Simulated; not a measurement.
# Pd: stress in a strained cell

Aim: deform Pd (zz strain of +2 %) and compute stress, forces and field gradients with LAPW, PAW and all-electron datasets made for the crystal.

Program: an electronic-structure code. Level of theory: DFT PBE, scalar-relativistic. These are calculated values, not measurements.

### Step 1. The structure to begin with

Symmetry: Fm-3m, No. 225, cubic system. The conventional cell has a = 3.890 Å, b = 3.890 Å, c = 3.890 Å, α = 90.00°, β = 90.00°, γ = 90.00°. Pd (site symmetry m-3m) has 12 Pd at 2.75 Å as nearest neighbours.

Structure file:

```cif
data_structure
_symmetry_space_group_name_H-M 'P 1'
_symmetry_Int_Tables_number 1
_cell_length_a 2.7505
_cell_length_b 2.7505
_cell_length_c 2.7505
_cell_angle_alpha 60.000
_cell_angle_beta 60.000
_cell_angle_gamma 60.000
_cell_volume 14.71
loop_
_atom_site_label
_atom_site_type_symbol
_atom_site_fract_x
_atom_site_fract_y
_atom_site_fract_z
_atom_site_occupancy
Pd1 Pd 0.00000 0.00000 0.00000 1
```

### Step 2. The deformed structure

Space group Fm-3m before, I4/mmm after.

### Step 3. All-electron LAPW

Input file input.yaml:

```yaml
crystal:
  lattice:
    - [0.0, 1.9449, 1.983798]
    - [1.9449, 0.0, 1.983798]
    - [1.9449, 1.9449, 0.0]
  atoms:
    - { symbol: Pd, position: [0.0, 0.0, 0.0] }
kpoints:
  mp_grid: { grid: [18, 18, 18] }
  band_path:
    path:
      - [0.0, 0.0, 0.0]
      - [0.0, 0.5, 0.5]
      - [0.25, 0.75, 0.5]
      - [0.0, 0.5, 0.0]
      - [0.0, 0.0, 0.0]
      - [0.5, 0.5, 0.0]
      - [0.3701460977, 0.6298539023, 0.0]
      - [-0.3701460977, 0.3701460977, 0.0]
      - [0.0, 0.0, 0.0]
    npoints: 5
scf:
  occupations: { method: fermi_dirac, width: 0.05 }
hamiltonian:
  xc: pbe
  pseudopotentials: { kind: all_electron, lapw: { basis_error: 0.00025 } }
output:
  forces: true
  stress: true
  eigenvalues: true
```

Run with:

```bash
dft run input.yaml --threads 1 --pin off --max-ram 3072MiB --backend cpu --events-out ev --progress --plain --runs-dir out
```

The program printed, cut to the lines that bear on the results:

```text
LAPW: plane waves up to 8.969 Å⁻¹, error target 2.5e-4 eV per atom; small_component_spin mean_spin; Pd in spheres of 1.375 Å, 28 of its electrons in bands, Dirac shells []
[...]
Pseudopotentials: kind: all_electron
Pseudopotential: Pd, LAPW, valence charge 28, Koelling and Harmon's equation, gaussian nucleus
Functional definition: PBE
[...]
Crystal: 1 atoms, lattice volume = 15.008 Å³
Basis set: ecut = 306.4649084853341 eV, 169 PW (Γ), exchange–correlation at level 2
Bands: 18, of which v1, the nominal top of the filled ones, is band 14 counted from 1 (13 counted from 0)
Symmetry: 16 space group operations
Space group: I4/mmm (ITA 139), of the structure as read, at distance tolerance 2.5e-5 Å
k-points: 480 of 5832
[...]
SCF iter   1: F=—  HF=-137307.597993 eV  |F-HF|=—  |Δ(HF+E_count)|=         —  Δρ=5.10e-2  dr2=2.23e-1  ethr=7.95e-4  ⟨swp⟩=2.7  Hψ=55188  notcnv=0
[...]
the basis was enlarged: its passes take 704.4 KiB over the memory plan, 1 of 1 planned eigensolver slots
[...]
SCF iter   7: F=-137306.687248 eV  HF=-137306.687248 eV  |F-HF|=1.08e-9  |Δ(HF+E_count)|=   6.08e-9  Δρ=3.07e-6  dr2=7.69e-10  ethr=1.35e-10  ⟨swp⟩=3.0  Hψ=25500  notcnv=0
[...]
NSCF: frozen V_eff on 41 k-points
SCF converged after 7 iterations
Free energy (F): -137306.687248 eV
[...]
E sigma→0 (E₀):  -137306.678024 eV
Entropy (-TS):   -0.018448 eV (-18.448 meV/atom)
Fermi energy:    21.015359 eV
[...]
--- Forces (eV/Å), atoms counted from 1 ---
  atom   1  Pd    -0.00000000    -0.00000000     0.00000000
[...]
--- Stress (GPa, compression-positive) ---
        4.003110       0.000000       0.000000
        0.000000       4.003110      -0.000000
        0.000000      -0.000000       2.784339
  P = ⅓ Tr σ = 3.5969 GPa (35.969 kbar)
--- Band table (eV; the first three rows and the last of 480) ---
  k-point 0: bands = ["-303.2786", "-303.2706", "-303.2706", "-303.2547", "-303.2510", "-63.0602", "-28.5757", "-28.5757", "-28.5702", "13.9932", "18.1282", "18.3115", "18.3115", "19.7191", "19.9097", "38.0250", "42.3380", "42.7911"]
[...]
```

It took 57 s on 1 thread of Arm Neoverse V1, shared host; peak memory 0.74 GiB.

This run gives: pressure 3.60 GPa; no gap.

### Step 4. PAW with frozen cores

Input file input.yaml:

```yaml
crystal:
  lattice:
    - [0.0, 1.9449, 1.983798]
    - [1.9449, 0.0, 1.983798]
    - [1.9449, 1.9449, 0.0]
  atoms:
    - { symbol: Pd, position: [0.0, 0.0, 0.0] }
kpoints:
  mp_grid: { grid: [18, 18, 18] }
scf:
  occupations: { method: fermi_dirac, width: 0.05 }
hamiltonian:
  xc: pbe
  pseudopotentials: { kind: paw }
output:
  forces: true
  stress: true
  eigenvalues: true
  efg: { contact_densities: true }
```

Run with:

```bash
dft run input.yaml --threads 1 --pin off --max-ram 3072MiB --backend cpu --events-out ev --progress --plain --runs-dir out
```

The program printed, cut to the lines that bear on the results:

```text
Pd: output.efg is read without spin–orbit coupling, which moves field gradients at and beside such atoms by some per cent and up to a factor of two; PAW files take it under magnetization.noncollinear and magnetization.spin_orbit
[...]
Pseudopotentials: kind: paw
Pseudopotential: Pd, paw, valence charge 18, recommended cutoff 420 eV (normal)
[... 1 set-up line as earlier in the session ...]
[...]
Crystal: 1 atoms, lattice volume = 15.008 Å³
Basis set: ecut = 420 eV, 291 PW (Γ), exchange–correlation on 40×40×40 points (8 copies of the dense FFT grid, shifted against one another)
Bands: 13, of which v1, the nominal top of the filled ones, is band 9 counted from 1 (8 counted from 0)
[... 2 set-up lines as earlier in the session ...]
k-points: 480 of 5832
[...]
SCF converged after 6 iterations
Free energy (F): -6972.857231 eV
[...]
E sigma→0 (E₀):  -6972.848012 eV
Entropy (-TS):   -0.018438 eV (-18.438 meV/atom)
Fermi energy:    19.361506 eV
[...]
--- Forces (eV/Å), atoms counted from 1 ---
  atom   1  Pd     0.00000000     0.00000000    -0.00000000
[...]
--- Stress (GPa, compression-positive) ---
        4.102796       0.000000      -0.000000
        0.000000       4.102796      -0.000000
       -0.000000      -0.000000       2.886448
  P = ⅓ Tr σ = 3.6973 GPa (36.973 kbar)
--- PAW observables at the nuclei: V_zz in 10²¹ V/m², potentials from the cell's mean, atoms counted from 1 ---
  atom   1  Pd V_zz =    -0.365024   η = 0.0000   by run symmetry: allowed
            electrostatic potential = -7255.326557 V   contact ρ = 865653.363935 e/Å³
--- Band table (eV; the first three rows and the last of 480) ---
  k-point 0: bands = ["-64.7158", "-30.2310", "-30.2310", "-30.2252", "12.3388", "16.4742", "16.6575", "16.6575", "18.0648", "18.2553", "36.3793", "40.6891", "41.1398"]
[...]
```

It took 6.4 s on 1 thread of Arm Neoverse V1, shared host; peak memory 0.39 GiB.

Result: pressure 3.70 GPa; no gap; Vzz Pd -0.37 (η = 0.00) (10²¹ V/m²).

### Step 5. All-electron PAW on datasets made for the crystal

Changes to input.yaml since step 4:

```diff
@@ -13,3 +13,3 @@
   xc: pbe
-  pseudopotentials: { kind: paw }
+  pseudopotentials: { kind: all_electron, datasets: crystal }
 output:
```

Run with:

```bash
dft run input.yaml --threads 1 --pin off --max-ram 3072MiB --backend cpu --events-out ev --progress --plain --runs-dir out
```

The program printed, cut to the lines that bear on the results:

```text
[...]
Pd: output.efg is read without spin–orbit coupling, which moves field gradients at and beside such atoms by some per cent and up to a factor of two; PAW files take it under magnetization.noncollinear and magnetization.spin_orbit
[...]
[... 1 set-up line as earlier in the session ...]
Pseudopotential: Pd, paw, valence charge 18, recommended cutoff 260 eV (normal), Koelling and Harmon's equation, gaussian nucleus
[... 1 set-up line as earlier in the session ...]
[...]
Crystal: 1 atoms, lattice volume = 15.008 Å³
Basis set: ecut = 260 eV, 145 PW (Γ), exchange–correlation on 30×30×30 points (8 copies of the dense FFT grid, shifted against one another)
Bands: 9, of which v1, the nominal top of the filled ones, is band 5 counted from 1 (4 counted from 0)
[... 2 set-up lines as earlier in the session ...]
k-points: 480 of 5832
[...]
Fermi energy:    21.015382 eV
[...]
  The terms above E_closure are by the made datasets' own strengths, without shells solved beside the bands.
--- Forces (eV/Å), atoms counted from 1 ---
  atom   1  Pd     0.00000000     0.00000000    -0.00000000
[...]
--- Stress (GPa, compression-positive) ---
        4.007534       0.000000       0.000000
        0.000000       4.007534      -0.000000
        0.000000      -0.000000       2.787783
  P = ⅓ Tr σ = 3.6010 GPa (36.010 kbar)
  It holds what live shells' own plane waves past their cutoff add
--- PAW observables at the nuclei: V_zz in 10²¹ V/m², potentials from the cell's mean, atoms counted from 1 ---
  atom   1  Pd V_zz =    -0.378737   η = 0.0000   by run symmetry: allowed
            electrostatic potential = -7255.383040 V   contact ρ = 865663.354057 e/Å³
--- Band table (eV; the first three rows and the last of 480) ---
  k-point 0: bands = ["13.9932", "18.1283", "18.3116", "18.3116", "19.7191", "19.9097", "38.0248"]
[...]
```

It took 18 s on 1 thread of Arm Neoverse V1, shared host; peak memory 0.52 GiB.

Read from it: pressure 3.60 GPa; no gap; Vzz Pd -0.38 (η = 0.00) (10²¹ V/m²).

### Step 6. Stress and forces compared

Stress (GPa, compression positive):

```csv
method,xx,yy,zz,yz,xz,xy
LAPW,4.00,4.00,2.78,0.00,0.00,0.00
PAW,4.10,4.10,2.89,0.00,0.00,0.00
crystal datasets,4.01,4.01,2.79,0.00,0.00,0.00
```

| method | pressure (GPa) | Vzz Pd (10²¹ V/m²) | SCF cycles, all passes |
| --- | --- | --- | --- |
| LAPW | 3.60 | – | 7 |
| PAW | 3.70 | -0.37 | 6 |
| crystal datasets | 3.60 | -0.38 | 7 |

### Step 7. Summary of results

| quantity | value |
| --- | --- |
| pressure | LAPW 3.60, PAW 3.70, crystal datasets 3.60 GPa |
| largest shear or deviatoric stress (LAPW) | 0.81 GPa |

The largest part of the stress beyond the pressure is 0.81 GPa in size, in the zz component. No run of the undeformed cell stands beside it, so the pressure holds what the given cell had before the change. PAW: stress within 0.10 GPa of LAPW. Crystal datasets: stress within 0.01 GPa of LAPW.
